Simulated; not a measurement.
# BeBH (triplet): inputs that go wrong at scale of all distances = 2.397

3 inputs are run for BeBH (triplet) as typed; the log has to tell whether the result can be used and what must change.

Program: an electronic-structure code, Gaussian basis. Level of theory: the settings change from run to run. These are calculated values, not measurements.

27 further runs of the same task are left out: 9 for a known fault of the program, 10 that didn't finish, 8 set aside as unsound or not needed. Runs told in other sessions of the task aren't counted.

### Step 1. The system

The geometry derives from a PBE0/def2-TZVP stationary point (not a proven minimum). All distances are scaled together.

3 atoms, charge 0, spin multiplicity 3.

Atoms are counted from 1 here; the program's logs count them from 0.

No contacts short enough for the rule that draws bonds.

### Step 2. Attempt 1

in.yaml

```yaml
crystal:
  periodic: [false, false, false]
  atoms:
    - {symbol: B, position_ang: [0.000000, 0.000000, 0.498111]}
    - {symbol: Be, position_ang: [0.000000, 0.000000, -3.847202]}
    - {symbol: H, position_ang: [0.000000, 0.000000, 3.349091]}
basis:
  gaussian: {orbitals: STO-3G}
magnetization: {spin_polarized: false, initial_magnetization: 2}
correlation: {active_space: {window: {electrons: 4, orbitals: 4}, states: [{multiplicity: 3, weights: [1, 1]}], root: 5}}
```

Command:

```console
$ dft run in.yaml --threads 1 --pin off --events-out ev --progress --plain --max-ram 2393MiB
```

The log of the run:

```text
Error: the active space averages no state 5, counted from zero
```

It took 0.03 s on 1 thread of Arm Neoverse V1, shared host.

Diagnosis: The run was refused. The root asked for lies beyond the states averaged. Fix: average more states or name a lower root.

### Step 3. Attempt 2

in.yaml

```yaml
crystal:
  periodic: [false, false, false]
  atoms:
    - {symbol: B, position_ang: [0.000000, 0.000000, 0.498111]}
    - {symbol: Be, position_ang: [0.000000, 0.000000, -3.847202]}
    - {symbol: H, position_ang: [0.000000, 0.000000, 3.349091]}
basis:
  gaussian: {orbitals: def2-SVP}
magnetization: {spin_polarized: false, initial_magnetization: 2}
correlation: {method: sc_nevpt2, electrons: outside_noble_gas}
```

The command is unchanged.

The log of the run:

```text
Error: this correlation method needs an active space: name one as the reference
```

Wall time 0.03 s (1 thread of Arm Neoverse V1, shared host).

Diagnosis: The run was refused. This method needs an active space and has none. Fix: add an active_space block.

### Step 4. Attempt 3

in.yaml

```yaml
crystal:
  periodic: [false, false, false]
  atoms:
    - {symbol: B, position_ang: [0.000000, 0.000000, 0.498111]}
    - {symbol: Be, position_ang: [0.000000, 0.000000, -3.847202]}
    - {symbol: H, position_ang: [0.000000, 0.000000, 3.349091]}
basis:
  gaussian: {orbitals: pcseg-2, fitting: {mean_field: def2-universal-jkfit}}
magnetization: {spin_polarized: false, initial_magnetization: 2}
correlation: {active_space: {ras: {orbitals: [2, 2, 53], electrons: 26, max_holes: 2, max_particles: 2}, fixed_orbitals: true}}
scf: {lower_state_search: light}
output: {forces: true}
```

Launched as before.

The log of the run:

```text
Functional definition: HF
  name "HF"
  cite "Fock, Z. Phys. 61, 126 (1930) doi:10.1007/BF01340294"
  parent pbe
  exchange = exact_x
  correlation = 0
144 factors; integrals over basis functions are off by at most 1.6e0 eV
mean field evaluation 1: about -1076.3220 eV, gradient 6.2e0 eV
mean field evaluation 2: about -1077.1438 eV, gradient 3.9e0 eV
mean field evaluation 4: about -1077.4309 eV, gradient 8.6e-1 eV
mean field evaluation 8: about -1077.4395 eV, gradient 9.3e-7 eV
mean field evaluation 16: about -1076.0796 eV, gradient 6.0e0 eV
mean field evaluation 32: about -1077.2713 eV, gradient 1.6e-1 eV
mean field evaluation 64: about -1077.4309 eV, gradient 8.6e-1 eV
mean field -1077.43949133 eV, -39.5951709916 hartree, gradient 9.3e-7 eV, S^2 2.000000; 10 other end points of the search recorded, 0 dependent functions left out
reference -1077.43949133 eV, -39.5951709916 hartree; 6, 4 occupied and 53, 55 virtual orbitals, 144 factors
Error: 26 electrons in 57 orbitals form no window around the highest filled level of the reference
```

Run time: 0.39 s. Hardware: 1 thread of Arm Neoverse V1, shared host.

What is wrong: The run stopped with an error. The electron count of the restricted space is wrong. Fix: count the correlated electrons again.

### Step 5. Summary

```csv
attempt,level,ended,cause,time
1,"CASSCF(4,4)/STO-3G",refused,the root asked for lies beyond the states averaged,0.03 s
2,'sc_nevpt2'/def2-SVP,refused,this method needs an active space and has none,0.03 s
3,CISD/pcseg-2,stopped by an error,the electron count of the restricted space is wrong,0.39 s
```

2 refused, 1 stopped by an error.
